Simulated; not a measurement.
# Ni3P (Nickelphosphide): relaxation and properties, part 2 of 3

The task, for Ni3P (Nickelphosphide): find the equilibrium cell and compute bands, density of states and charges.

DFT LDA, scalar-relativistic, plane waves, PAW. Earlier steps stand in the parts before.

### 4 Relaxing cell and atoms

The input, input.yaml:

```yaml
crystal:
  lattice:
    - [-4.3762414933, 4.3762414933, 2.1400617325]
    - [4.3762414933, -4.3762414933, 2.1400617325]
    - [4.3762414933, 4.3762414933, -2.1400617325]
  atoms:
    - { symbol: Ni, position: [0.3526470722, 0.3173803743, 0.1888100631] }
    - { symbol: Ni, position: [0.6826196257, 0.8714296888, 0.0352666979] }
    - { symbol: Ni, position: [0.1285703112, 0.1638370091, 0.8111899369] }
    - { symbol: Ni, position: [0.8361629909, 0.6473529278, 0.9647333021] }
    - { symbol: Ni, position: [0.0083771044, 0.3412816006, 0.3981993091] }
    - { symbol: Ni, position: [0.6587183994, 0.0569177085, 0.6670955038] }
    - { symbol: Ni, position: [0.9430822915, 0.6101777953, 0.6018006909] }
    - { symbol: Ni, position: [0.3898222047, 0.9916228956, 0.3329044962] }
    - { symbol: Ni, position: [0.9756071739, 0.9235174765, 0.3886337403] }
    - { symbol: Ni, position: [0.0764825235, 0.4651162638, 0.0520896974] }
    - { symbol: Ni, position: [0.5348837362, 0.5869734336, 0.6113662597] }
    - { symbol: Ni, position: [0.4130265664, 0.0243928261, 0.9479103026] }
    - { symbol: P, position: [0.5282476856, 0.76515544, 0.3333164152] }
    - { symbol: P, position: [0.23484456, 0.5681609752, 0.7630922456] }
    - { symbol: P, position: [0.4318390248, 0.1949312704, 0.6666835848] }
    - { symbol: P, position: [0.8050687296, 0.4717523144, 0.2369077544] }
basis:
  ecutwfc: 420
kpoints:
  mp_grid: { grid: [10, 10, 10] }
hamiltonian:
  xc: lda
scf:
  occupations: { method: gaussian, width: 0.1 }
output:
  forces: true
  stress: true
  eigenvalues: true
relax:
  adjacent_minimum: "off"
  f_tol: 0.005
  max_steps: 80
  cell: { stress_tol: 0.05 }
```

On the command line:

```console
$ dft run input.yaml --threads 8 --pin off --max-ram 22528MiB --backend cpu --events-out ev --progress --plain --runs-dir out
```

Log:

```text
Warning: RAYON_NUM_THREADS=8 ignored (pool sized by the plan → 8); use --threads N
Engine: dft, x86_64-unknown-linux-gnu
Pseudopotentials: kind: paw
Pseudopotential: Ni, paw, valence charge 18, recommended cutoff 420 eV (normal), Ni.paw
Pseudopotential: P, paw, valence charge 5, recommended cutoff 420 eV (normal), P.paw
Functional definition: SPW92
  exchange = slater_x
  correlation = pw_c
Crystal: 16 atoms, lattice volume = 163.941 Å³
Basis set: ecut = 420 eV, 3203 PW (Γ)
Bands: 142, of which v1, the nominal top of the filled ones, is band 118 counted from 1 (117 counted from 0)
Symmetry: 4 space group operations
Space group: I-4 (ITA 82), of the structure as read, at distance tolerance 5.5e-5 Å
k-points: 144 of 1000 (time reversal used)
Non-local potential: Ni, projectors of the file, l = 0: 3, l = 1: 2, l = 2: 3, l = 3: 1
Non-local potential: P, projectors of the file, l = 0: 2, l = 1: 2, l = 2: 2
PAW form: soft (Blöchl's): semilocal exchange-correlation on the pseudo side does not see the compensation charge
PAW frozen core: Ni, regenerated for the run's functional, and the local potential with it (the file was generated under x = pbe(κ = 0.804, μ = 0.2195149727645171), c = pbe(β = 0.06672455060314922))
PAW frozen core: P, regenerated for the run's functional, and the local potential with it (the file was generated under x = pbe(κ = 0.804, μ = 0.2195149727645171), c = pbe(β = 0.06672455060314922))
PAW one-centre angular grid: Ni, 590 points (default); XC on 64 Gauss nodes
PAW one-centre angular grid: P, 110 points (default); XC on 64 Gauss nodes
Initial density: superposition of atomic densities (neutral atoms: chi_scale 0, normalization atom), corrected by the library's trained network
Initial wavefunctions: pseudopotential atomic-orbital guess
Functional: x = slater, c = lda
SCF iter   1: F=—  HF=-72193.068618 eV  |F-HF|=—  |Δ(HF+E_count)|=         —  Δρ=2.19e-2  dr2=3.48e-1  ethr=1.77e-3  ⟨swp⟩=5.0  Hψ=71952  notcnv=0  defer=215
preconditioner: auto → Kerker (q_TF=auto, 2.899 Å⁻¹)  [metal: Δε(μ)=0.003 eV  Ē_g=8.086 eV  σ=0.100 eV  W_gap=0.01  n_scr=56 (ndim 8)  ℏωp=34.3 eV  f_vac=0.000  D(μ)=8.18/eV (n_scr^D=74)]
SCF iter   2: F=—  HF=-72192.991465 eV  |F-HF|=—  |Δ(HF+E_count)|=   7.72e-2  Δρ=5.66e-3  dr2=2.86e-2  ethr=1.47e-4  ⟨swp⟩=2.3  Hψ=37725  notcnv=0  defer=2266
SCF iter   3: F=—  HF=-72192.986418 eV  |F-HF|=—  |Δ(HF+E_count)|=   5.05e-3  Δρ=2.15e-3  dr2=7.72e-3  ethr=1.21e-5  ⟨swp⟩=1.6  Hψ=19185  notcnv=0  defer=2266
SCF iter   4: F=—  HF=-72192.984718 eV  |F-HF|=—  |Δ(HF+E_count)|=   1.70e-3  Δρ=4.89e-4  dr2=8.23e-4  ethr=3.27e-6  ⟨swp⟩=2.3  Hψ=25086  notcnv=0  defer=2266
SCF iter   5: F=—  HF=-72192.984584 eV  |F-HF|=—  |Δ(HF+E_count)|=   1.34e-4  Δρ=1.38e-4  dr2=5.66e-5  ethr=3.49e-7  ⟨swp⟩=2.3  Hψ=27192  notcnv=0  defer=2266
SCF iter   6: F=—  HF=-72192.984620 eV  |F-HF|=—  |Δ(HF+E_count)|=   3.56e-5  Δρ=5.21e-5  dr2=5.53e-6  ethr=2.40e-8  ⟨swp⟩=2.0  Hψ=30879  notcnv=0  defer=2266
SCF iter   7: F=—  HF=-72192.984620 eV  |F-HF|=—  |Δ(HF+E_count)|=   2.43e-7  Δρ=3.03e-5  dr2=2.39e-6  ethr=2.34e-9  ⟨swp⟩=2.6  Hψ=34566  notcnv=0  defer=2266
SCF iter   8: F=—  HF=-72192.984620 eV  |F-HF|=—  |Δ(HF+E_count)|=   2.21e-7  Δρ=9.16e-6  dr2=1.23e-7  ethr=1.01e-9  ⟨swp⟩=2.3  Hψ=28155  notcnv=0  defer=2266
SCF iter   9: F=-72192.984620 eV  HF=-72192.984620 eV  |F-HF|=1.86e-8  |Δ(HF+E_count)|=   1.83e-8  Δρ=3.05e-6  dr2=1.93e-8  ethr=4.24e-11  ⟨swp⟩=8.8  Hψ=97274  notcnv=0
SCF 1 converged in 9 iterations: F = -72192.984620 eV  dr2 = 1.93e-8
relax step   1: F+E_penalty+E_count = -72192.98461980 eV  Δ(F+E_penalty+E_count) = +0.000e0 eV  max|allowed force component| = 1.899e-2 eV/Å  Δτ_max = 0.0000 Å  P = -0.010 GPa  Ω = 163.941 Å³  (9 SCF iters, dr2 threshold 1.00e-7 eV, accepted)
[... 15 lines left out ...]
relax step   2: F+E_penalty+E_count = -72192.98473536 eV  Δ(F+E_penalty+E_count) = -1.156e-4 eV  max|allowed force component| = 1.243e-2 eV/Å  Δτ_max = 0.0005 Å  P = -0.004 GPa  Ω = 163.934 Å³  energy of the carried Pulay correction = +5.799e-6 eV  (6 SCF iters, dr2 threshold 4.50e-8 eV, accepted)
[... 10 lines left out ...]
relax step   3: F+E_penalty+E_count = -72192.98494014 eV  Δ(F+E_penalty+E_count) = -2.048e-4 eV  max|allowed force component| = 2.824e-3 eV/Å  Δτ_max = 0.0028 Å  P = -0.014 GPa  Ω = 163.929 Å³  energy of the carried Pulay correction = +8.796e-6 eV  (6 SCF iters, dr2 threshold 2.46e-8 eV, accepted)
[... 18 lines left out ...]
relax step   4: F+E_penalty+E_count = -72192.98493844 eV  Δ(F+E_penalty+E_count) = +1.693e-6 eV  max|allowed force component| = 2.833e-3 eV/Å  Δτ_max = 0.0000 Å  P = -0.014 GPa  Ω = 163.929 Å³  stress off target by 1.68e-2 GPa  SCF on the basis re-selected at this cell (its energy is not comparable with the rows above)  (9 SCF iters)
basis re-selected at this cell: Δ(F+E_penalty+E_count) = +1.693e-6 eV, ΔP = -0.000 GPa vs the last step (what re-selecting the basis moved, of the pressure what is left beyond the Pulay correction that the steps carried, after the strain that the cell walked since its last selection, with what the two solves' SCF thresholds leave and, on support functions, any second-order correction that the steps lacked; it is no measure of the basis error at this ecutwfc). This SCF's stress stands 1.68e-2 GPa from its target on what of the cell is left free (relax.cell.stress_tol is 5.00e-2 GPa) and its largest allowed force component is 2.83e-3 eV/Å (relax.f_tol is 5.00e-3 eV/Å): within both
SCF converged after 9 iterations
Free energy (F): -72192.984938 eV
Harris-Foulkes:  -72192.984938 eV  (|F-HF|=1.46e-11)
Internal energy: -72192.943888 eV  (E = F + TS)
E sigma→0 (E₀):  -72192.964413 eV
Entropy (-TS):   -0.041051 eV (-2.566 meV/atom)
Fermi energy:    18.698509 eV
--- Per-component energies (eV) ---
  E_band       = -3110.361911
  E_kinetic    = 3748.951589
  E_local      = -44152.230247  (includes V_loc(G=0)·N_el)
  E_nonlocal   = 7831.319660
  E_hartree    = 18722.172221
  E_xc         = -1284.026930
  E_vxc        = -1589.429138  (∫ρ·V_xc dr)
  E_paw        = -20947.078176  (= ΣΔE_a)
  E_vpaw       = -6393.323467  (= ΣTr[D̂ρ^β])
  E_aug_tail   = 0.005258  (compensation charges beyond the density's cutoff)
  E_ewald      = -36117.736113
  E_core_change = 5.678851  (= ΣΔE_core)
  E_smearing   = -0.041051  (= −TS)
  E_closure    = 0.000000  (closes the sum)
  Σ components = -72192.984938   (vs F -72192.984938, Δ=0.00e0)
--- Forces (eV/Å), atoms counted from 1 ---
  atom   1  Ni    -0.00010420     0.00257740     0.00091655
  atom   2  Ni     0.00257740     0.00010420    -0.00091655
  atom   3  Ni     0.00010420    -0.00257740     0.00091655
  atom   4  Ni    -0.00257740    -0.00010420    -0.00091655
  atom   5  Ni     0.00283303     0.00076965    -0.00033719
  atom   6  Ni     0.00076965    -0.00283303     0.00033719
  atom   7  Ni    -0.00283303    -0.00076965    -0.00033719
  atom   8  Ni    -0.00076965     0.00283303     0.00033719
  atom   9  Ni    -0.00042069     0.00111338    -0.00025820
  atom  10  Ni     0.00111338     0.00042069     0.00025820
  atom  11  Ni     0.00042069    -0.00111338    -0.00025820
  atom  12  Ni    -0.00111338    -0.00042069     0.00025820
  atom  13  P      0.00029849     0.00024100     0.00111457
  atom  14  P      0.00024100    -0.00029849    -0.00111457
  atom  15  P     -0.00029849    -0.00024100     0.00111457
  atom  16  P     -0.00024100     0.00029849    -0.00111457
  max |Σ_I F_I| component: 9.63e-17 eV/Å
--- Stress (GPa, compression-positive) ---
       -0.012267       0.000000       0.000000
       -0.000000      -0.012267       0.000000
        0.000000       0.000000      -0.016766
  P = ⅓ Tr σ = -0.0138 GPa (-0.138 kbar)
--- Band table (eV; the first three rows and the last of 144) ---
  k-point 0: bands = ["-84.1272", "-84.1181", "-84.1140", "-84.1140", "-83.8922", "-83.8921", "-83.8864", "-83.8864", "-83.6618", "-83.6550", "-83.6479", "-83.6479", "-45.1354", "-45.0938", "-45.0938", "-45.0703", "-44.9865", "-44.9818", "-44.9818", "-44.9505", "-44.9352", "-44.9210", "-44.9210", "-44.9094", "-44.9073", "-44.9060", "-44.8406", "-44.8406", "-44.7456", "-44.7456", "-44.7447", "-44.7446", "-44.6919", "-44.6919", "-44.6904", "-44.6740", "-44.5768", "-44.5524", "-44.5524", "-44.5436", "-44.4959", "-44.4861", "-44.4861", "-44.4797", "-44.3429", "-44.3225", "-44.2465", "-44.2465", "4.1478", "6.0701", "6.0701", "6.7425", "10.2773", "10.6335", "11.7375", "11.7375", "12.6122", "12.6122", "12.8149", "13.2813", "13.3002", "13.3002", "13.3115", "13.5139", "14.1889", "14.5647", "14.6215", "14.7579", "14.7579", "14.7683", "14.9548", "15.0010", "15.0010", "15.1770", "15.1770", "15.3143", "15.5173", "15.5343", "15.5395", "15.5535", "15.5535", "15.8163", "15.9522", "15.9550", "16.0916", "16.0916", "16.2042", "16.2042", "16.3218", "16.4569", "16.5379", "16.7025", "16.7182", "16.7182", "16.8150", "16.9441", "17.0254", "17.0254", "17.0482", "17.2266", "17.2266", "17.2668", "17.2810", "17.4784", "17.5249", "17.5249", "17.6322", "17.6546", "17.7529", "17.7529", "17.8981", "18.0773", "18.1253", "18.1253", "18.2074", "18.7218", "18.7774", "18.7774", "19.2308", "19.2308", "19.5520", "19.6473", "19.7025", "19.7025", "20.3378", "22.2668", "22.3821", "22.3821", "23.1128", "23.5337", "24.5076", "25.0035", "25.1139", "25.1139", "25.3107", "25.6424", "25.6424", "25.9948", "26.2731", "26.2731", "26.7126", "26.7126"]
[... 3 lines left out ...]
--- Relaxed structure (3 steps of the walk, 3 accepted, 1 SCFs on fresh bases) ---
  F+E_penalty+E_count = -72192.98493844 eV   max|allowed force component| = 2.833e-3 eV/Å   (the final SCF, on the basis selected at the relaxed cell)
  cell:  # Å, volume = 163.9295 Å³
    - [-4.378166364087807, 4.378166364087807, 2.138023956657591]
    - [4.378166364087807, -4.378166364087807, 2.138023956657591]
    - [4.378166364087807, 4.378166364087807, -2.138023956657591]
  atoms:
    - { symbol: Ni, position: [0.3528728245802048, 0.31725317463515906, 0.18844711415190468] }
    - { symbol: Ni, position: [0.682746825364841, 0.8711939395167457, 0.0356196499450457] }
    - { symbol: Ni, position: [0.12880606048325455, 0.16442571042830012, 0.8115528858480954] }
    - { symbol: Ni, position: [0.8355742895717, 0.6471271754197953, 0.9643803500549545] }
    - { symbol: Ni, position: [0.00833758623627515, 0.34115980574189325, 0.3983271772461725] }
    - { symbol: Ni, position: [0.6588401942581067, 0.05716737150427925, 0.6671777804943819] }
    - { symbol: Ni, position: [0.9428326284957207, 0.6100104089901026, 0.6016728227538276] }
    - { symbol: Ni, position: [0.38998959100989733, 0.991662413763725, 0.33282221950561813] }
    - { symbol: Ni, position: [0.9760636905097894, 0.9239815571229261, 0.38866021682333307] }
    - { symbol: Ni, position: [0.07601844287707366, 0.46467865970040667, 0.05208213338686338] }
    - { symbol: Ni, position: [0.5353213402995931, 0.5874034736864564, 0.6113397831766669] }
    - { symbol: Ni, position: [0.4125965263135436, 0.023936309490210417, 0.9479178666131368] }
    - { symbol: P, position: [0.5280103332169586, 0.7647789130856061, 0.33358748809127386] }
    - { symbol: P, position: [0.23522108691439392, 0.5688085750056677, 0.7632314201313527] }
    - { symbol: P, position: [0.4311914249943324, 0.19442284512568486, 0.6664125119087262] }
    - { symbol: P, position: [0.8055771548743152, 0.4719896667830414, 0.23676857986864747] }
```

It took 16 min on 8 threads of AMD EPYC (Zen 3), shared host; peak memory 3 GiB.

Relaxation path:

```
step  energy from step 1 (eV/cell)  largest force component (eV/Å)  pressure (GPa)  volume (Å³)
   1                        0.0000                          0.0190           -0.01       163.94
   2                       -0.0001                          0.0124            0.00       163.93
   3                       -0.0003                          0.0028           -0.01       163.93
   4                       -0.0003                          0.0028           -0.01       163.93
```

Step 1 is the start. Step 4 repeats the geometry before it on a plane-wave basis chosen anew for that cell, so its energy need not be comparable with the rows above.

Lengths and angles in the start's conventional setting:

|  | before | after | change |
| --- | --- | --- | --- |
| a (Å) | 8.752 | 8.756 | 0.0 % |
| b (Å) | 8.752 | 8.756 | 0.0 % |
| c (Å) | 4.280 | 4.276 | -0.1 % |
| volume (Å³/atom) | 10.25 | 10.25 | 0.0 % |
| shortest distance (Å) | 2.165 | 2.167 | +0.1 % |
| space group (0.01 Å) | I-4 | I-4 | same |

Forces and stress were held to the start's 4 operations: a distortion of lower symmetry was not tested.

[end of part 2 of 3]
